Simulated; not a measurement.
# MgWCl4O: one candidate structure

Aim: relax MgWCl4O from this start, structure listed in a database for this formula (P1, No. 1), and see where it ends.

Method: DFT PBE, scalar-relativistic, plane waves, PAW.

1 further run of the same task is left out (set aside as unsound or not needed).

## (1) The starting structure

The structure is triclinic, space group P1 (No. 1). Conventional cell: a = 3.946 Å, b = 6.921 Å, c = 7.288 Å, α = 84.47°, β = 74.48°, γ = 73.49°. Mg (site symmetry 1) has 1 O at 2.07 Å and 5 Cl at 2.41 to 2.63 Å as nearest neighbours. Around W (site symmetry 1) lie 2 O at 2.02 Å and 4 Cl at 2.32 to 2.60 Å. Cl (site symmetry 1) has 1 Mg at 2.41 Å and 1 W at 2.47 Å as nearest neighbours. Cl (site symmetry 1) is surrounded by 1 W at 2.58 Å and 2 Mg at 2.58 Å. Around Cl (site symmetry 1) lie 1 W at 2.32 Å. Cl (site symmetry 1) is surrounded by 1 W at 2.60 Å and 2 Mg at 2.62 to 2.63 Å. O (site symmetry 1) has 2 W at 2.02 Å and 1 Mg at 2.07 Å as nearest neighbours.

Coordinates:

```
Mg W Cl O
1.0
     3.94592    0.00000    0.00000
     1.96712    6.63527    0.00000
     1.95018    0.15430    7.02104
Mg W Cl O
1 1 4 1
Direct
  0.24164 0.35935 0.03539
  0.95902 0.99706 0.96062
  0.00869 0.69073 0.16791
  0.86381 0.34970 0.79911
  0.18778 0.81896 0.67927
  0.69612 0.23049 0.25342
  0.41938 0.05369 0.98392
```

## (2) Quick check of gap, pressure and forces

The input, input.yaml:

```yaml
crystal:
  lattice:
    - [3.945919977, 0.0, 0.0]
    - [1.9671219736, 6.6352689449, 0.0]
    - [1.9501819019, 0.1542984331, 7.0210439001]
  atoms:
    - { symbol: Mg, position: [0.241644, 0.359354, 0.035388] }
    - { symbol: W, position: [0.959017, 0.997063, 0.960617] }
    - { symbol: Cl, position: [0.008691, 0.690728, 0.167906] }
    - { symbol: Cl, position: [0.863809, 0.349703, 0.799107] }
    - { symbol: Cl, position: [0.187779, 0.818963, 0.679266] }
    - { symbol: Cl, position: [0.696124, 0.230493, 0.253423] }
    - { symbol: O, position: [0.419377, 0.053695, 0.983922] }
basis:
  ecutwfc: 420
kpoints:
  mp_grid: { grid: [6, 4, 4] }
hamiltonian:
  xc: pbe
scf:
  occupations: { method: gaussian, width: 0.1 }
  lower_state_search: "off"
output:
  forces: true
  stress: true
  eigenvalues: true
```

Started as:

```console
$ dft run input.yaml --threads 1 --pin off --max-ram 2560MiB --backend cpu --events-out ev --progress --plain --runs-dir out
```

Output, shortened:

```text
Warning: RAYON_NUM_THREADS=1 ignored (pool sized by the plan → 1); use --threads N
[...]
Pseudopotentials: kind: paw
Pseudopotential: Mg, paw, valence charge 10, recommended cutoff 420 eV (normal), Mg.paw
Pseudopotential: W, paw, valence charge 14, recommended cutoff 420 eV (normal), W.paw
Pseudopotential: Cl, paw, valence charge 7, recommended cutoff 420 eV (normal), Cl.paw
Pseudopotential: O, paw, valence charge 6, recommended cutoff 420 eV (normal), O.paw
Functional definition: PBE
[...]
Crystal: 7 atoms, lattice volume = 183.827 Å³
Basis set: ecut = 420 eV, 3615 PW (Γ), exchange–correlation on 54×96×100 points (8 copies of the dense FFT grid, shifted against one another)
Bands: 36, of which v1, the nominal top of the filled ones, is band 29 counted from 1 (28 counted from 0)
Symmetry: 1 space group operations
Space group: P1 (ITA 1), of the structure as read, at distance tolerance 5.7e-5 Å
k-points: 52 of 96 (time reversal used)
[...]
SCF iter   1: F=—  HF=-17200.729928 eV  |F-HF|=—  |Δ(HF+E_count)|=         —  Δρ=9.18e-3  dr2=1.51e-1  ethr=1.77e-3  ⟨swp⟩=7.1  Hψ=8787  notcnv=0
[...]
SCF iter  13: F=-17200.702423 eV  HF=-17200.702423 eV  |F-HF|=2.91e-8  |Δ(HF+E_count)|=   7.16e-9  Δρ=4.13e-6  dr2=4.43e-8  ethr=1.72e-10  ⟨swp⟩=10.7  Hψ=7378  notcnv=0
[...]
SCF converged after 13 iterations
Free energy (F): -17200.702423 eV
[...]
E sigma→0 (E₀):  -17200.680168 eV
Entropy (-TS):   -0.044508 eV (-6.358 meV/atom)
Fermi energy:    4.056909 eV
[...]
--- Forces (eV/Å), atoms counted from 1 ---
  atom   1  Mg    -0.00217133     0.07349435     0.12074927
  atom   2  W      0.00496557     0.62938035    -0.06519115
  atom   3  Cl     0.00203526     0.62161234    -0.47648610
  atom   4  Cl    -0.00681189    -0.27212308    -0.00859914
  atom   5  Cl    -0.00347589     0.34872373     0.70857771
  atom   6  Cl     0.01888750    -0.12107129    -0.20204793
  atom   7  O     -0.01343264    -1.28008279    -0.07714563
[...]
--- Stress (GPa, compression-positive) ---
       -6.373386       0.013176       0.047611
        0.013176      -1.987996       0.092165
        0.047611       0.092165      -2.093692
  P = ⅓ Tr σ = -3.4850 GPa (-34.850 kbar)
--- Band table (eV; the first three rows and the last of 52) ---
[...]
```

It took 40 s on 1 thread of Arm Neoverse V2, shared host; peak memory 0.52 GiB.

From the probe: pressure -3.5 GPa, largest force 1.28 eV/Å, gap on this mesh none (metal). With stress or forces this large, a rough relaxation on a coarse mesh goes ahead of the careful one.

## (3) Rough relaxation on the coarse mesh

Changes to input.yaml since step 2:

```diff
@@ -7,3 +7,3 @@
     - { symbol: Mg, position: [0.241644, 0.359354, 0.035388] }
-    - { symbol: W, position: [0.959017, 0.997063, 0.960617] }
+    - { symbol: W, position: [0.959017, 0.997063, 0.960617], spin: 0.98 }
     - { symbol: Cl, position: [0.008691, 0.690728, 0.167906] }
@@ -26 +26,9 @@
   eigenvalues: true
+  populations: true
+magnetization:
+  spin_polarized: true
+relax:
+  adjacent_minimum: "off"
+  f_tol: 0.04
+  max_steps: 70
+  cell: { stress_tol: 0.4 }
```

Started as:

```console
$ dft run input.yaml --threads 1 --pin off --max-ram 2560MiB --backend cpu --events-out ev --progress --plain --runs-dir out
```

Output:

```text
Warning: RAYON_NUM_THREADS=1 ignored (pool sized by the plan → 1); use --threads N
Engine: dft, aarch64-unknown-linux-gnu
Pseudopotentials: kind: paw
Pseudopotential: Mg, paw, valence charge 10, recommended cutoff 420 eV (normal), Mg.paw
Pseudopotential: W, paw, valence charge 14, recommended cutoff 420 eV (normal), W.paw
Pseudopotential: Cl, paw, valence charge 7, recommended cutoff 420 eV (normal), Cl.paw
Pseudopotential: O, paw, valence charge 6, recommended cutoff 420 eV (normal), O.paw
Functional definition: PBE
  parameter kappa = 0.804
  parameter beta = 0.06672455060314922
  exchange = pbe_x(kappa = kappa, mu = beta*pi^2/3)
  correlation = pbe_c(beta = beta)
Crystal: 7 atoms, lattice volume = 183.827 Å³
Basis set: ecut = 420 eV, 3615 PW (Γ), exchange–correlation on 54×96×100 points (8 copies of the dense FFT grid, shifted against one another)
Bands: 37, of which v1, the nominal top of the filled ones, is band 29 counted from 1 (28 counted from 0)
Symmetry: 1 space group operations
Space group: P1 (ITA 1), of the structure as read, at distance tolerance 5.7e-5 Å
Magnetic group: BNS 1.1 (UNI 1), of the structure as read, at distance tolerance 5.7e-5 Å
k-points: 52 of 96 (time reversal used)
Non-local potential: Mg, projectors of the file, l = 0: 3, l = 1: 2, l = 2: 1
Non-local potential: W, projectors of the file, l = 0: 3, l = 1: 2, l = 2: 2, l = 3: 1
Non-local potential: Cl, projectors of the file, l = 0: 2, l = 1: 2, l = 2: 2
Non-local potential: O, projectors of the file, l = 0: 2, l = 1: 2, l = 2: 1
PAW form: soft (Blöchl's): semilocal exchange-correlation on the pseudo side does not see the compensation charge
PAW one-centre angular grid: Mg, 110 points (default); XC on 64 Gauss nodes
PAW one-centre angular grid: W, 590 points (default); XC on 64 Gauss nodes
PAW one-centre angular grid: Cl, 110 points (default); XC on 64 Gauss nodes
PAW one-centre angular grid: O, 110 points (default); XC on 64 Gauss nodes
Initial density: superposition of atomic densities (chi_scale 0.1, normalization cell, long waves kept (reshape's long-wave potential 0.24 eV rms))
Starting moments: Σ|m| = 0.98 μB on 1 of 7 sites
Initial wavefunctions: pseudopotential atomic-orbital guess
Functional: x = pbe(κ = 0.804, μ = 0.2195149727645171), c = pbe(β = 0.06672455060314922)
SCF iter   1: F=—  HF=-17201.736410 eV  |F-HF|=—  |Δ(HF+E_count)|=         —  Δρ=2.61e-2 (↑2.61e-2 ↓1.97e-2)  dr2=4.51e0  dr2_m=1.64e-1  M=0.638 μB ∫|m|=0.701 μB  β_m=0.30  ethr=3.10e-3  ⟨swp⟩=7.2  Hψ=17762  notcnv=0
preconditioner: auto → none  [metal: Δε(μ)=0.002 eV  Ē_g=10.407 eV  σ=0.100 eV  W_gap=0.01  n_scr=44 (ndim 8)  ℏωp=17.3 eV  f_vac=0.185  D(μ)=6.84/eV (n_scr^D=54)  sad-step TF]
SCF iter   2: F=—  HF=-17201.210543 eV  |F-HF|=—  |Δ(HF+E_count)|=   5.26e-1  Δρ=1.71e-2 (↑1.71e-2 ↓1.35e-2)  dr2=2.10e0  dr2_m=7.48e-2  M=0.911 μB ∫|m|=0.960 μB  β_m=0.30  ethr=3.10e-3  ⟨swp⟩=2.0  Hψ=5205  notcnv=0  defer=274
SCF iter   3: F=—  HF=-17200.781990 eV  |F-HF|=—  |Δ(HF+E_count)|=   4.29e-1  Δρ=8.01e-3 (↑6.68e-3 ↓8.01e-3)  dr2=1.09e-1  dr2_m=6.30e-2  M=1.267 μB ∫|m|=1.300 μB  β_m=1.00  ethr=3.10e-3  ⟨swp⟩=3.1  Hψ=6736  notcnv=0  defer=273
SCF iter   4: F=—  HF=-17200.914035 eV  |F-HF|=—  |Δ(HF+E_count)|=   1.32e-1  Δρ=7.05e-3 (↑7.05e-3 ↓6.54e-3)  dr2=6.43e-2  dr2_m=5.17e-2  M=1.755 μB ∫|m|=1.809 μB  β_m=1.00  ethr=1.88e-4  ⟨swp⟩=2.6  Hψ=7819  notcnv=0  defer=236
SCF iter   5: F=—  HF=-17200.977787 eV  |F-HF|=—  |Δ(HF+E_count)|=   6.38e-2  Δρ=5.25e-3 (↑5.25e-3 ↓4.47e-3)  dr2=4.78e-2  dr2_m=1.92e-2  M=1.994 μB ∫|m|=2.086 μB  β_m=1.00  ethr=1.11e-4  ⟨swp⟩=2.0  Hψ=6557  notcnv=0  defer=236
SCF iter   6: F=—  HF=-17200.996549 eV  |F-HF|=—  |Δ(HF+E_count)|=   1.88e-2  Δρ=1.68e-3 (↑1.68e-3 ↓1.26e-3)  dr2=6.83e-3  dr2_m=1.10e-3  M=2.000 μB ∫|m|=2.135 μB  β_m=1.00  ethr=8.25e-5  ⟨swp⟩=2.0  Hψ=7339  notcnv=0  defer=234
SCF iter   7: F=—  HF=-17201.003608 eV  |F-HF|=—  |Δ(HF+E_count)|=   7.06e-3  Δρ=9.62e-4 (↑9.62e-4 ↓5.65e-4)  dr2=3.00e-3  dr2_m=1.65e-4  M=2.000 μB ∫|m|=2.151 μB  β_m=0.30  ethr=1.18e-5  ⟨swp⟩=2.0  Hψ=6553  notcnv=0  defer=234
Mixer restart at iter 7: flushing history
spin-set hold released at iteration 7 (site moments contracting): the magnetisation degrees of freedom join the quasi-Newton model from the next iteration; the mixer history was flushed
SCF iter   8: F=—  HF=-17201.005326 eV  |F-HF|=—  |Δ(HF+E_count)|=   1.72e-3  Δρ=5.34e-4 (↑5.34e-4 ↓4.06e-4)  dr2=8.23e-4  dr2_m=9.72e-5  M=2.000 μB ∫|m|=2.153 μB  β_m=0.53  ethr=5.17e-6  ⟨swp⟩=1.6  Hψ=5007  notcnv=0  defer=234
SCF iter   9: F=—  HF=-17201.007767 eV  |F-HF|=—  |Δ(HF+E_count)|=   2.44e-3  Δρ=4.99e-4 (↑4.99e-4 ↓2.74e-4)  dr2=1.22e-3  dr2_m=2.88e-5  M=2.000 μB ∫|m|=2.159 μB  β_m=0.45  ethr=1.42e-6  ⟨swp⟩=2.0  Hψ=6457  notcnv=0  defer=234
SCF iter  10: F=—  HF=-17201.007640 eV  |F-HF|=—  |Δ(HF+E_count)|=   1.27e-4  Δρ=1.65e-4 (↑7.03e-5 ↓1.65e-4)  dr2=7.27e-5  dr2_m=1.49e-5  M=2.000 μB ∫|m|=2.160 μB  β_m=0.46  ethr=1.42e-6  ⟨swp⟩=2.0  Hψ=5720  notcnv=0  defer=234
SCF iter  11: F=—  HF=-17201.007722 eV  |F-HF|=—  |Δ(HF+E_count)|=   8.19e-5  Δρ=6.86e-5 (↑6.86e-5 ↓5.69e-5)  dr2=6.12e-6  dr2_m=5.83e-6  M=2.000 μB ∫|m|=2.162 μB  β_m=0.49  ethr=1.25e-7  ⟨swp⟩=2.0  Hψ=5626  notcnv=0  defer=234
SCF iter  12: F=—  HF=-17201.007725 eV  |F-HF|=—  |Δ(HF+E_count)|=   3.45e-6  Δρ=3.50e-5 (↑3.50e-5 ↓2.71e-5)  dr2=1.96e-6  dr2_m=1.43e-6  M=2.000 μB ∫|m|=2.163 μB  β_m=0.52  ethr=1.05e-8  ⟨swp⟩=2.0  Hψ=6192  notcnv=0  defer=234
SCF iter  13: F=—  HF=-17201.007726 eV  |F-HF|=—  |Δ(HF+E_count)|=   6.14e-7  Δρ=2.14e-5 (↑1.50e-5 ↓2.14e-5)  dr2=1.33e-6  dr2_m=4.25e-7  M=2.000 μB ∫|m|=2.163 μB  β_m=0.50  ethr=3.38e-9  ⟨swp⟩=2.0  Hψ=5521  notcnv=0  defer=234
SCF iter  14: F=—  HF=-17201.007726 eV  |F-HF|=—  |Δ(HF+E_count)|=   4.86e-8  Δρ=8.47e-6 (↑8.47e-6 ↓8.40e-6)  dr2=1.11e-7  dr2_m=1.09e-7  M=2.000 μB ∫|m|=2.163 μB  β_m=0.49  ethr=2.29e-9  ⟨swp⟩=2.0  Hψ=5381  notcnv=0  defer=234
iter 15 did not close the SCF: its close was put off for a magnetic moment that had not settled (scf_convergence_deferred on its scf_iter line)
SCF iter  15: F=-17201.007726 eV  HF=-17201.007726 eV  |F-HF|=4.10e-9  |Δ(HF+E_count)|=   5.37e-8  Δρ=2.37e-6 (↑2.29e-6 ↓2.37e-6)  dr2=2.07e-9  dr2_m=8.68e-9  M=2.000 μB ∫|m|=2.163 μB  β_m=0.52  ethr=1.72e-10  ⟨swp⟩=13.4  Hψ=17234  notcnv=0
SCF iter  16: F=-17201.007726 eV  HF=-17201.007726 eV  |F-HF|=4.47e-10  |Δ(HF+E_count)|=   6.25e-9  Δρ=8.55e-7 (↑8.55e-7 ↓7.62e-7)  dr2=4.02e-10  dr2_m=9.65e-10  M=2.000 μB ∫|m|=2.163 μB  ethr=3.56e-12  ⟨swp⟩=2.0  Hψ=10644  notcnv=0
SCF 1 converged in 16 iterations: F = -17201.007726 eV  dr2 = 4.02e-10
relax step   1: F+E_penalty+E_count = -17201.00772601 eV  Δ(F+E_penalty+E_count) = +0.000e0 eV  max|allowed force component| = 7.596e-1 eV/Å  Δτ_max = 0.0000 Å  P = -2.621 GPa  Ω = 183.827 Å³  (16 SCF iters, dr2 threshold 1.00e-7 eV, accepted)
[... from here on, the SCF cycles and remarks between the steps are left out ...]
relax step   2: F+E_penalty+E_count = -17201.14296362 eV  Δ(F+E_penalty+E_count) = -1.352e-1 eV  max|allowed force component| = 7.928e-1 eV/Å  Δτ_max = 0.0907 Å  P = +0.587 GPa  Ω = 178.696 Å³  energy of the carried Pulay correction = +2.349e-3 eV  (10 SCF iters, dr2 threshold 7.00e-7 eV, accepted)
relax step   3: F+E_penalty+E_count = -17201.21134714 eV  Δ(F+E_penalty+E_count) = -6.838e-2 eV  max|allowed force component| = 6.028e-1 eV/Å  Δτ_max = 0.0700 Å  P = +0.643 GPa  Ω = 177.498 Å³  energy of the carried Pulay correction = +2.907e-3 eV  (7 SCF iters, dr2 threshold 7.00e-7 eV, accepted)
relax step   4: F+E_penalty+E_count = -17201.13033139 eV  Δ(F+E_penalty+E_count) = +8.102e-2 eV  max|allowed force component| = 9.403e-1 eV/Å  Δτ_max = 0.1938 Å  P = -0.056 GPa  Ω = 177.995 Å³  energy of the carried Pulay correction = +2.675e-3 eV  (7 SCF iters, dr2 threshold 7.00e-7 eV, rejected (line search))
relax step   5: F+E_penalty+E_count = -17201.24669560 eV  Δ(F+E_penalty+E_count) = -3.535e-2 eV  max|allowed force component| = 1.184e-1 eV/Å  Δτ_max = 0.0774 Å  P = -0.059 GPa  Ω = 178.495 Å³  energy of the carried Pulay correction = +2.442e-3 eV  (9 SCF iters, accepted)
relax step   6: F+E_penalty+E_count = -17201.24863454 eV  Δ(F+E_penalty+E_count) = -1.939e-3 eV  max|allowed force component| = 6.961e-2 eV/Å  Δτ_max = 0.0147 Å  P = -0.031 GPa  Ω = 178.983 Å³  energy of the carried Pulay correction = +2.216e-3 eV  (6 SCF iters, dr2 threshold 7.00e-7 eV, accepted)
relax step   7: F+E_penalty+E_count = -17201.24861453 eV  Δ(F+E_penalty+E_count) = +2.001e-5 eV  max|allowed force component| = 6.774e-2 eV/Å  Δτ_max = 0.0300 Å  P = -0.027 GPa  Ω = 179.435 Å³  energy of the carried Pulay correction = +2.007e-3 eV  (6 SCF iters, dr2 threshold 3.03e-7 eV, accepted)
relax step   8: F+E_penalty+E_count = -17201.24916124 eV  Δ(F+E_penalty+E_count) = -5.467e-4 eV  max|allowed force component| = 1.467e-2 eV/Å  Δτ_max = 0.0149 Å  P = +0.038 GPa  Ω = 179.482 Å³  energy of the carried Pulay correction = +1.985e-3 eV  (6 SCF iters, dr2 threshold 2.87e-7 eV, accepted)
relax step   9: F+E_penalty+E_count = -17201.24777748 eV  Δ(F+E_penalty+E_count) = +1.384e-3 eV  max|allowed force component| = 1.456e-2 eV/Å  Δτ_max = 0.0000 Å  P = +0.023 GPa  Ω = 179.482 Å³  stress off target by 5.19e-2 GPa  SCF on the basis re-selected at this cell (its energy is not comparable with the rows above)  (4 SCF iters)
basis re-selected at this cell: Δ(F+E_penalty+E_count) = +1.384e-3 eV, ΔP = -0.015 GPa vs the last step (what re-selecting the basis moved, of the pressure what is left beyond the Pulay correction that the steps carried, after the strain that the cell walked since its last selection, with what the two solves' SCF thresholds leave and, on support functions, any second-order correction that the steps lacked; it is no measure of the basis error at this ecutwfc). This SCF's stress stands 5.19e-2 GPa from its target on what of the cell is left free (relax.cell.stress_tol is 4.00e-1 GPa) and its largest allowed force component is 1.46e-2 eV/Å (relax.f_tol is 4.00e-2 eV/Å): within both
SCF converged after 4 iterations
Magnetization: 1.9990 μB (29.9995 up, 28.0005 down)
Absolute magnetization: 2.1389 μB (∫|ρ↑−ρ↓|, with the PAW one-centre terms)
Spin contamination: 0.0108 ħ² per cell (⟨S²⟩ above its minimum at these occupations)
Per-site moments (μB) at R_I (Å): [(0.005375214423539946, 0.9263279338616126), (0.7767757131169024, 0.8002359971328548), (0.030474500623686892, 0.9965912541861549), (0.02248533667346217, 1.038733683847047), (0.09907897616619597, 0.9519709306442455), (0.020047245726122924, 1.0599940919844557), (-0.008547570341826185, 0.8002359971328548)]
Free energy (F): -17201.247777 eV
Harris-Foulkes:  -17201.247777 eV  (|F-HF|=2.94e-9)
Internal energy: -17201.247564 eV  (E = F + TS)
E sigma→0 (E₀):  -17201.247671 eV
Entropy (-TS):   -0.000213 eV (-0.030 meV/atom)
Fermi energy:    4.536404 eV
--- Per-component energies (eV) ---
  E_band       = -867.881016
  E_kinetic    = 1344.104146
  E_local      = -6585.294375  (includes V_loc(G=0)·N_el)
  E_nonlocal   = 258.182970
  E_hartree    = 2574.000570
  E_xc         = -796.055370
  E_vxc        = -855.428592  (∫ρ·V_xc dr)
  E_paw        = -11650.801089  (= ΣΔE_a)
  E_vpaw       = -177.449449  (= ΣTr[D̂ρ^β])
  E_aug_tail   = 0.002736  (compensation charges beyond the density's cutoff)
  E_ewald      = -2345.387153
  E_smearing   = -0.000213  (= −TS)
  E_closure    = 0.000000  (closes the sum)
  Σ components = -17201.247777   (vs F -17201.247777, Δ=0.00e0)
--- Forces (eV/Å), atoms counted from 1 ---
  atom   1  Mg    -0.00086458     0.00709163    -0.00136892
  atom   2  W      0.00061240    -0.01455536    -0.00857422
  atom   3  Cl    -0.00008287    -0.00524402     0.01028447
  atom   4  Cl    -0.00048491    -0.00425381     0.00710287
  atom   5  Cl    -0.00009385     0.00435095    -0.01044447
  atom   6  Cl    -0.00065331     0.00395347    -0.00080373
  atom   7  O      0.00156716     0.00866912     0.00380773
  max |Σ_I F_I| component: 1.20e-5 eV/Å
--- Stress (GPa, compression-positive) ---
        0.023901      -0.001328       0.000046
       -0.001328      -0.004709       0.009756
        0.000046       0.009756       0.050207
  P = ⅓ Tr σ = 0.0231 GPa (0.231 kbar)
--- Band table (eV; the first three rows and the last of 104) ---
  k-point 0 ↑: bands = ["-72.6890", "-71.3096", "-39.4577", "-39.4476", "-39.4266", "-35.7717", "-35.7156", "-35.6069", "-15.9987", "-12.5099", "-12.0183", "-11.8269", "-11.0382", "-2.4824", "-2.2500", "-1.3725", "-1.3271", "-1.0522", "-0.7730", "-0.0646", "-0.0365", "0.2001", "0.3263", "0.6658", "0.7468", "0.8047", "1.1378", "1.2120", "3.5671", "3.5893", "4.1208", "6.4599", "6.8625", "7.3062", "9.1004", "9.6613", "9.9460"]
[... 3 lines left out ...]
--- Relaxed structure (8 steps of the walk, 7 accepted, 1 SCFs on fresh bases) ---
  F+E_penalty+E_count = -17201.24777748 eV   max|allowed force component| = 1.456e-2 eV/Å   (the final SCF, on the basis selected at the relaxed cell)
  cell:  # Å, volume = 179.4819 Å³
    - [3.8628617395026885, 0.0015340542711594727, 0.0023558758902509592]
    - [1.9282953318289437, 6.5585854473272125, 0.005220680986189411]
    - [1.9133840797955606, 0.1575370775919704, 7.086460753528169]
  atoms:
    - { symbol: Mg, position: [0.23742282261611636, 0.36151827945190274, 0.04033076048835485] }
    - { symbol: W, position: [0.9550521604474322, 1.0031950720549874, 0.9625067647824197] }
    - { symbol: Cl, position: [0.005261694519341872, 0.7017582266950759, 0.1649444803196499] }
    - { symbol: Cl, position: [0.862090912595082, 0.34940154687765357, 0.8013510334395751] }
    - { symbol: Cl, position: [0.18257164459395409, 0.8210924245563976, 0.687660505066092] }
    - { symbol: Cl, position: [0.6963993814666177, 0.23413778658917145, 0.2511503932119719] }
    - { symbol: O, position: [0.4376423837614559, 0.0288956637748113, 0.9716850626919361] }
--- Löwdin populations: 7 sites ---
  site symbol       q [e]    m [muB]
     0     Mg      8.4797     0.0157
     1      W     12.8612     1.7233
     2     Cl      7.4064     0.0344
     3     Cl      7.4395     0.0251
     4     Cl      7.2892     0.1442
     5     Cl      7.4892     0.0218
     6      O      6.6973    -0.0155
  spilling = 0.005818 (of n_electrons = 58.000000)
```

Run time: 12 min. Hardware: 1 thread of Arm Neoverse V2, shared host; peak memory 0.76 GiB.

Step by step:

```csv
step,energy from step 1 (eV/cell),largest force component (eV/Å),pressure (GPa),volume (Å³)
1,0.0000,0.7596,-2.62,183.83
2,-0.1352,0.7928,0.59,178.70
3,-0.2036,0.6028,0.64,177.50
4,-0.1226,0.9403,-0.06,177.99
5,-0.2390,0.1184,-0.06,178.50
6,-0.2409,0.0696,-0.03,178.98
7,-0.2409,0.0677,-0.03,179.43
8,-0.2414,0.0147,0.04,179.48
9,-0.2401,0.0146,0.02,179.48
```

Step 1 is the start. Step 9 repeats the geometry before it on a plane-wave basis chosen anew for that cell, so its energy need not be comparable with the rows above. Step 4 was tried and not accepted.

|  | before | after | change |
| --- | --- | --- | --- |
| a (Å) | 3.946 | 3.863 | -2.1 % |
| b (Å) | 6.921 | 6.836 | -1.2 % |
| c (Å) | 7.288 | 7.342 | +0.7 % |
| α (°) | 84.47 | 84.56 | +0.1 % |
| β (°) | 74.48 | 74.86 | +0.5 % |
| γ (°) | 73.49 | 73.59 | +0.1 % |
| volume (Å³/atom) | 26.26 | 25.64 | -2.4 % |
| shortest distance (Å) | 2.015 | 1.940 | -3.7 % |
| space group (0.01 Å) | P1 | P1 | same |

Per atom:

| atom | moment in the atom's sphere (μB) | Löwdin electrons |
| --- | --- | --- |
| Mg1 | 0.01 | 8.48 |
| W2 | 0.78 | 12.86 |
| Cl3 | 0.03 | 7.41 |
| Cl4 | 0.02 | 7.44 |
| Cl5 | 0.10 | 7.29 |
| Cl6 | 0.02 | 7.49 |
| O7 | -0.01 | 6.70 |

The Löwdin counts miss 0.34 of the 58 electrons, which the atomic orbitals do not span, so they are no charges.

(Continued in part 2 of 2.)
